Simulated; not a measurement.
# SnO₂: a line through an energy map

Aim: follow the energy of SnO₂ (Fd-3m, No. 227; 12 atoms in the cell) along one coordinate, shift of Sn1 along [0 0 1], with the other held at shift of Sn1 along [1 0 0] = −0.880 Å.

Method: DFT LDA, scalar-relativistic, plane waves, PAW.

4 further runs of the same task are left out: 4 set aside as unsound or not needed.

## Step 1: The structure to begin with

The structure is cubic, space group Fd-3m (No. 227). Conventional cell: a = 8.858 Å, b = 8.858 Å, c = 8.858 Å, α = 90.00°, β = 90.00°, γ = 90.00°. Sn (site symmetry -3m) has 6 O at 2.08 Å as nearest neighbours. Around O (site symmetry 3m) lie 3 Sn at 2.08 Å.

Coordinates:

```cif
data_structure
_symmetry_space_group_name_H-M 'P 1'
_symmetry_Int_Tables_number 1
_cell_length_a 6.2635
_cell_length_b 6.2635
_cell_length_c 6.2635
_cell_angle_alpha 60.000
_cell_angle_beta 60.000
_cell_angle_gamma 60.000
_cell_volume 173.75
loop_
_atom_site_label
_atom_site_type_symbol
_atom_site_fract_x
_atom_site_fract_y
_atom_site_fract_z
_atom_site_occupancy
Sn1 Sn 0.12500 0.12500 0.62500 1
Sn2 Sn 0.62500 0.12500 0.12500 1
Sn3 Sn 0.12500 0.62500 0.12500 1
Sn4 Sn 0.12500 0.12500 0.12500 1
O1 O 0.89073 0.89073 0.89073 1
O2 O 0.89073 0.32781 0.89073 1
O3 O 0.89073 0.89073 0.32781 1
O4 O 0.32781 0.89073 0.89073 1
O5 O 0.92219 0.35927 0.35927 1
O6 O 0.35927 0.35927 0.92219 1
O7 O 0.35927 0.92219 0.35927 1
O8 O 0.35927 0.35927 0.35927 1
```

It goes back to an entry of the Materials Project, which need not be the stable form.

This cell was relaxed beforehand with the same method: volume 14.48 Å³/atom, gap on the mesh 2.07 eV.

## Step 2: Plan of the line

Atoms count from 1 in the order of the input.

One atom moved over a plane, all else fixed.

The axes are (1) shift of Sn1 along [1 0 0]: 11 values from −0.880 Å; (2) shift of Sn1 along [0 0 1]: 11 values from −0.880 Å.

Nothing else is relaxed (all other atoms fixed). Energies count from the relaxed crystal. Points are written as (first, second).

## Step 3: Point (−0.880 Å, −0.880 Å)

The input, input.yaml:

```yaml
crystal:
  lattice:
    - [0.0, 4.4289551266, 4.4289551266]
    - [4.4289551266, 0.0, 4.4289551266]
    - [4.4289551266, 4.4289551266, 0.0]
  atoms:
    - { symbol: Sn, position: [0.125, -0.0736924624, 0.625] }
    - { symbol: Sn, position: [0.625, 0.125, 0.125] }
    - { symbol: Sn, position: [0.125, 0.625, 0.125] }
    - { symbol: Sn, position: [0.125, 0.125, 0.125] }
    - { symbol: O, position: [0.8907311159, 0.8907311159, 0.8907311159] }
    - { symbol: O, position: [0.8907311159, 0.3278066522, 0.8907311159] }
    - { symbol: O, position: [0.8907311159, 0.8907311159, 0.3278066522] }
    - { symbol: O, position: [0.3278066522, 0.8907311159, 0.8907311159] }
    - { symbol: O, position: [0.9221933478, 0.3592688841, 0.3592688841] }
    - { symbol: O, position: [0.3592688841, 0.3592688841, 0.9221933478] }
    - { symbol: O, position: [0.3592688841, 0.9221933478, 0.3592688841] }
    - { symbol: O, position: [0.3592688841, 0.3592688841, 0.3592688841] }
basis:
  ecutwfc: 420
kpoints:
  mp_grid: { grid: [6, 6, 6] }
hamiltonian:
  xc: lda
  pseudopotentials: { kind: paw, paw: { folder: soft_1 } }
scf:
  occupations: { method: gaussian, width: 0.05 }
output:
  forces: true
  stress: true
  eigenvalues: true
```

Run with:

```console
dft run input.yaml --threads 4 --pin off --max-ram 8192MiB --backend cpu --events-out ev --progress --plain --runs-dir out
```

Log:

```text
Warning: <dir> the record states the generating functional pbe (its physics header spells it `PBE`), which answers neither for hamiltonian.xc's functional nor for the lda family's — results may be inconsistent (PPs are generated against a specific XC)
Warning: <dir> the record states the generating functional pbe (its physics header spells it `PBE`), which answers neither for hamiltonian.xc's functional nor for the lda family's — results may be inconsistent (PPs are generated against a specific XC)
Warning: RAYON_NUM_THREADS=4 ignored (pool sized by the plan → 4); use --threads N
Engine: dft, x86_64-unknown-linux-gnu
Pseudopotentials: kind: paw
Pseudopotential: Sn, paw, valence charge 14, recommended cutoff 420 eV (normal), <dir>
Pseudopotential: O, paw, valence charge 6, recommended cutoff 420 eV (normal), <dir>
Functional definition: SPW92
  exchange = slater_x
  correlation = pw_c
Crystal: 12 atoms, lattice volume = 173.754 Å³
Basis set: ecut = 420 eV, 3479 PW (Γ)
Bands: 64, of which v1, the nominal top of the filled ones, is band 52 counted from 1 (51 counted from 0)
Symmetry: 2 space group operations
Space group: C2 (ITA 5), of the structure as read, at distance tolerance 5.6e-5 Å
k-points: 68 of 216 (time reversal used)
Non-local potential: Sn, projectors of the file, l = 0: 2, l = 1: 2, l = 2: 2, l = 3: 1
Non-local potential: O, projectors of the file, l = 0: 2, l = 1: 2, l = 2: 1
PAW form: soft (Blöchl's): semilocal exchange-correlation on the pseudo side does not see the compensation charge
PAW frozen core: Sn, regenerated for the run's functional, and the local potential with it (the file was generated under x = pbe(κ = 0.804, μ = 0.2195149727645171), c = pbe(β = 0.06672455060314922))
PAW frozen core: O, regenerated for the run's functional, and the local potential with it (the file was generated under x = pbe(κ = 0.804, μ = 0.2195149727645171), c = pbe(β = 0.06672455060314922))
PAW one-centre angular grid: Sn, 590 points (default); XC on 64 Gauss nodes
PAW one-centre angular grid: O, 110 points (default); XC on 64 Gauss nodes
Initial density: superposition of atomic densities (chi_scale 0.1, normalization cell, long waves kept (reshape's long-wave potential 0.15 eV rms))
Initial wavefunctions: pseudopotential atomic-orbital guess
Functional: x = slater, c = lda
SCF iter   1: F=—  HF=-27949.914417 eV  |F-HF|=—  |Δ(HF+E_count)|=         —  Δρ=6.86e-2  dr2=7.77e0  ethr=3.10e-3  ⟨swp⟩=6.0  Hψ=19829  notcnv=0  defer=28
preconditioner: auto → Resta (q_TF=auto, 2.505 Å⁻¹)  ε∞=3.2  [insulator: Δε(μ)=0.664 eV  Ē_g=19.224 eV  σ=0.050 eV  W_gap=1.00  n_scr=58 (ndim 8)  ℏωp=28.7 eV  f_vac=0.119  D(μ)=0.00/eV (n_scr^D=0)  ε∞_Penn≈3.2]
SCF iter   2: F=—  HF=-27947.854623 eV  |F-HF|=—  |Δ(HF+E_count)|=    2.06e0  Δρ=3.19e-2  dr2=1.56e0  ethr=3.10e-3  ⟨swp⟩=3.0  Hψ=8130  notcnv=0  defer=325
SCF iter   3: F=—  HF=-27947.442054 eV  |F-HF|=—  |Δ(HF+E_count)|=   4.13e-1  Δρ=1.61e-2  dr2=4.54e-1  ethr=1.50e-3  ⟨swp⟩=3.1  Hψ=6890  notcnv=0  defer=121
automatic band count: iteration 3 solves 61 bands in place of 64: the levels show a gap, and the empty bands left out lie too high to hold charge; the band table lists the bands solved (type scf.n_extra_bands for more)
SCF iter   4: F=—  HF=-27947.361502 eV  |F-HF|=—  |Δ(HF+E_count)|=   8.06e-2  Δρ=8.77e-3  dr2=1.28e-1  ethr=4.37e-4  ⟨swp⟩=3.0  Hψ=6848  notcnv=0  defer=180
SCF iter   5: F=—  HF=-27947.344510 eV  |F-HF|=—  |Δ(HF+E_count)|=   1.70e-2  Δρ=2.58e-3  dr2=1.27e-2  ethr=1.23e-4  ⟨swp⟩=5.7  Hψ=9618  notcnv=0  defer=330
automatic band count: iteration 5 solves 64 bands in place of 61: the levels no longer show a gap clear of their residuals, so the SCF keeps every band
SCF iter   6: F=—  HF=-27947.344474 eV  |F-HF|=—  |Δ(HF+E_count)|=   3.62e-5  Δρ=1.38e-3  dr2=2.82e-3  ethr=1.22e-5  ⟨swp⟩=2.0  Hψ=5637  notcnv=0  defer=329
SCF iter   7: F=—  HF=-27947.344565 eV  |F-HF|=—  |Δ(HF+E_count)|=   9.16e-5  Δρ=4.63e-4  dr2=4.20e-4  ethr=2.71e-6  ⟨swp⟩=2.0  Hψ=5857  notcnv=0  defer=329
SCF iter   8: F=—  HF=-27947.344731 eV  |F-HF|=—  |Δ(HF+E_count)|=   1.66e-4  Δρ=3.67e-4  dr2=2.08e-4  ethr=4.04e-7  ⟨swp⟩=2.0  Hψ=5806  notcnv=0  defer=329
SCF iter   9: F=—  HF=-27947.344715 eV  |F-HF|=—  |Δ(HF+E_count)|=   1.59e-5  Δρ=7.30e-5  dr2=8.58e-6  ethr=2.00e-7  ⟨swp⟩=2.0  Hψ=5526  notcnv=0  defer=329
SCF iter  10: F=—  HF=-27947.344834 eV  |F-HF|=—  |Δ(HF+E_count)|=   1.19e-4  Δρ=2.71e-5  dr2=1.21e-6  ethr=8.25e-9  ⟨swp⟩=2.2  Hψ=5901  notcnv=0  defer=329
SCF iter  11: F=-27947.344836 eV  HF=-27947.344835 eV  |F-HF|=2.34e-8  |Δ(HF+E_count)|=   1.24e-6  Δρ=5.25e-6  dr2=5.23e-8  ethr=9.62e-11  ⟨swp⟩=15.1  Hψ=27042  notcnv=0
SCF 1 converged in 11 iterations: F = -27947.344836 eV  dr2 = 5.23e-8
SCF converged after 11 iterations
Free energy (F): -27947.344836 eV
Harris-Foulkes:  -27947.344835 eV  (|F-HF|=2.34e-8)
Internal energy: -27947.343392 eV  (E = F + TS)
E sigma→0 (E₀):  -27947.344114 eV
Entropy (-TS):   -0.001443 eV (-0.120 meV/atom)
Fermi energy:    7.333919 eV
--- Per-component energies (eV) ---
  E_band       = -602.106035
  E_kinetic    = 2038.444902
  E_local      = -9374.327754  (includes V_loc(G=0)·N_el)
  E_nonlocal   = 1042.891787
  E_hartree    = 4206.900881
  E_xc         = -1061.995587
  E_vxc        = -1048.069674  (∫ρ·V_xc dr)
  E_paw        = -18129.858751  (= ΣΔE_a)
  E_vpaw       = -1674.859596  (= ΣTr[D̂ρ^β])
  E_aug_tail   = 0.007510  (compensation charges beyond the density's cutoff)
  E_ewald      = -6671.881316
  E_core_change = 2.474936  (= ΣΔE_core)
  E_smearing   = -0.001443  (= −TS)
  E_closure    = 0.000000  (closes the sum)
  Σ components = -27947.344836   (vs F -27947.344836, Δ=0.00e0)
--- Forces (eV/Å), atoms counted from 1 ---
  atom   1  Sn     4.77218926     0.00000000     4.77218926
  atom   2  Sn     4.13636838     0.00000000     4.13636838
  atom   3  Sn     1.18246136     6.63837932    -1.68051809
  atom   4  Sn    -1.68051809    -6.63837932     1.18246136
  atom   5  O      9.90742882     0.84634991   -14.36669272
  atom   6  O      0.26317577     0.78570723    -1.29845168
  atom   7  O     -0.03072196     0.60119980    -0.67818690
  atom   8  O     -0.85859918    -0.48347104    -1.34853166
  atom   9  O     -1.34853166     0.48347104    -0.85859918
  atom  10  O     -0.67818690    -0.60119980    -0.03072196
  atom  11  O    -14.36669272    -0.84634991     9.90742882
  atom  12  O     -1.29845168    -0.78570723     0.26317577
  max |Σ_I F_I| component: 7.86e-5 eV/Å
--- Stress (GPa, compression-positive) ---
       23.473027       5.675205     -30.837043
        5.675205       4.022056      -5.675205
      -30.837043      -5.675205      23.473027
  P = ⅓ Tr σ = 16.9894 GPa (169.894 kbar)
--- Band table (eV; the first three rows and the last of 68) ---
  k-point 0: bands = ["-20.1024", "-16.3205", "-16.2851", "-15.7027", "-15.6982", "-15.2775", "-14.9855", "-14.4132", "-14.1296", "-14.0819", "-14.0224", "-13.9579", "-13.9185", "-13.8310", "-13.8248", "-13.7724", "-13.7711", "-13.7256", "-13.6732", "-13.5907", "-13.0618", "-12.2539", "-11.2094", "-10.1146", "-9.8153", "-8.6280", "-8.1064", "-8.0874", "-3.0454", "-2.1845", "-0.8727", "-0.0137", "0.6368", "0.8715", "1.4797", "1.5751", "2.4016", "2.5011", "3.0766", "3.4460", "3.7534", "4.5413", "4.8462", "5.1605", "5.2396", "5.4068", "5.8371", "6.0391", "6.2499", "6.7100", "6.8426", "7.1047", "7.2542", "9.8140", "10.1098", "10.7245", "11.6032", "12.0419", "12.3428", "13.6501", "14.4628", "14.9056", "15.8161", "16.2810"]
  k-point 1: bands = ["-20.1011", "-16.3194", "-16.2844", "-15.7034", "-15.6994", "-15.2707", "-14.9577", "-14.4216", "-14.1600", "-14.0641", "-14.0251", "-13.9561", "-13.9187", "-13.8324", "-13.8257", "-13.7880", "-13.7584", "-13.7306", "-13.6717", "-13.5907", "-13.2201", "-12.0201", "-11.2131", "-10.2533", "-9.7641", "-8.6305", "-8.1462", "-8.0734", "-2.9139", "-2.0113", "-0.8606", "-0.2077", "0.4930", "1.0248", "1.3228", "1.7075", "2.3561", "2.4903", "3.0015", "3.3815", "3.7815", "4.4929", "4.8452", "5.1411", "5.1805", "5.4131", "5.7693", "5.9873", "6.1176", "6.5036", "7.0225", "7.1722", "7.3942", "9.8871", "10.4267", "10.8698", "11.7402", "11.9723", "12.5872", "13.6155", "14.2671", "15.0170", "15.8382", "16.4239"]
  k-point 2: bands = ["-20.0985", "-16.3171", "-16.2831", "-15.7056", "-15.7008", "-15.2586", "-14.8793", "-14.4660", "-14.2046", "-14.0451", "-14.0304", "-13.9526", "-13.9213", "-13.8355", "-13.8267", "-13.8050", "-13.7516", "-13.7425", "-13.6679", "-13.5903", "-13.4158", "-11.5994", "-11.2156", "-10.5552", "-9.7012", "-8.6457", "-8.1666", "-8.0952", "-2.5405", "-1.5821", "-1.0863", "-0.5034", "0.3265", "0.9981", "1.2960", "1.8156", "2.2917", "2.4584", "2.9402", "3.2628", "3.8174", "4.4223", "4.8486", "5.0511", "5.1645", "5.4159", "5.6146", "5.8596", "5.8949", "6.1730", "7.0238", "7.1100", "8.2214", "9.8675", "11.0786", "11.2378", "11.9044", "12.0351", "13.0466", "13.3866", "13.8825", "15.3322", "15.8550", "16.1757"]
  k-point 67: bands = ["-20.1002", "-16.3182", "-16.2829", "-15.7061", "-15.7010", "-15.2257", "-14.6531", "-14.4692", "-14.3522", "-14.0861", "-13.9820", "-13.9598", "-13.9539", "-13.8980", "-13.8646", "-13.8367", "-13.8325", "-13.8247", "-13.6977", "-13.6018", "-13.1089", "-11.7132", "-10.9177", "-10.6929", "-9.7564", "-8.6896", "-8.5492", "-7.9351", "-2.5789", "-0.9161", "-0.7613", "-0.0969", "0.2513", "1.4471", "1.4541", "1.7727", "1.8713", "1.9597", "2.8293", "2.9223", "3.7741", "3.8600", "4.5914", "4.8061", "5.0488", "5.2408", "5.5518", "5.7838", "5.8661", "6.3310", "6.4910", "7.2905", "9.3773", "9.7551", "11.1131", "11.9328", "12.1506", "12.4743", "13.3744", "13.9981", "14.0201", "15.0214", "15.2661", "16.2533"]
```

Wall time 19 s (4 threads of AMD EPYC 7R43 (Zen 3), shared host); peak memory 0.85 GiB.

That is 10.6 eV from the zero.

## Step 4: Variant: ecutwfc 300 eV, xc_grid 1

input.yaml: that of step 3 with these lines changed.

```diff
@@ -19,3 +19,4 @@
 basis:
-  ecutwfc: 420
+  ecutwfc: "300 eV"
+  xc_grid: 1
 kpoints:
@@ -29,3 +30,3 @@
   forces: true
+  eigenvalues: true
   stress: true
-  eigenvalues: true
```

Run with:

```console
dft run input.yaml --threads 4 --pin off --max-ram 8192MiB --backend cpu --events-out ev --progress --plain --runs-dir out
```

Log, cut to the lines that bear on the results:

```text
Warning: basis.ecutwfc = 300 eV is below the records' recommended 420 eV, and the density's cutoff is lower with it unless basis.ecutrho_ratio is high enough to keep the records' density cutoff: compare with a run at a higher cutoff
Warning: <dir> the record states the generating functional pbe (its physics header spells it `PBE`), which answers neither for hamiltonian.xc's functional nor for the lda family's — results may be inconsistent (PPs are generated against a specific XC)
[...]
Warning: RAYON_NUM_THREADS=4 ignored (pool sized by the plan → 4); use --threads N
[...]
Pseudopotentials: kind: paw
Pseudopotential: Sn, paw, valence charge 14, recommended cutoff 420 eV (normal), <dir>
[...]
--- Forces (eV/Å), atoms counted from 1 ---
  atom   1  Sn     4.74707250     0.00000000     4.74707250
  atom   2  Sn     4.13621106     0.00000000     4.13621106
  atom   3  Sn     1.18274282     6.63618442    -1.67772231
  atom   4  Sn    -1.67772231    -6.63618442     1.18274282
  atom   5  O     10.01521474     0.93408297   -14.35597576
  atom   6  O      0.21235456     0.86440657    -1.37054927
  atom   7  O     -0.12030650     0.51188718    -0.58947613
  atom   8  O     -0.75300881    -0.50605734    -1.42665049
[...]
--- Stress (GPa, compression-positive) ---
       22.760328       5.728902     -30.869649
        5.728902       3.362527      -5.728902
      -30.869649      -5.728902      22.760328
  P = ⅓ Tr σ = 16.2944 GPa (162.944 kbar)
--- Band table (eV; the first three rows and the last of 68) ---
[...]
```

Run time: 15 s. Hardware: 4 threads of AMD EPYC 7R43 (Zen 3), shared host; peak memory 0.63 GiB.

| run | ending | energy change | pressure (GPa) | gap (eV) | force (eV/Å) | cycles | time |
| --- | --- | --- | --- | --- | --- | --- | --- |
| step 3 | converged | 0 | 17.0 | 0.00 | 17.47 | 11 | 19 s |
| variant | converged | +255.1 meV/atom | 16.3 | 0.00 | 17.53 | 11 | 15 s |

Changing the cutoff moves the energy by +255.1 meV/atom, and the pressure goes from 17.0 to 16.3 GPa and the largest force goes from 17.47 to 17.53 eV/Å. The lower cutoff gives the higher energy: the smaller basis describes the state less well. The log warns that the cutoff is under what these potentials recommend, so the shift is basis error. The variant is not converged in its settings.

(Continued in part 2 of 4.)
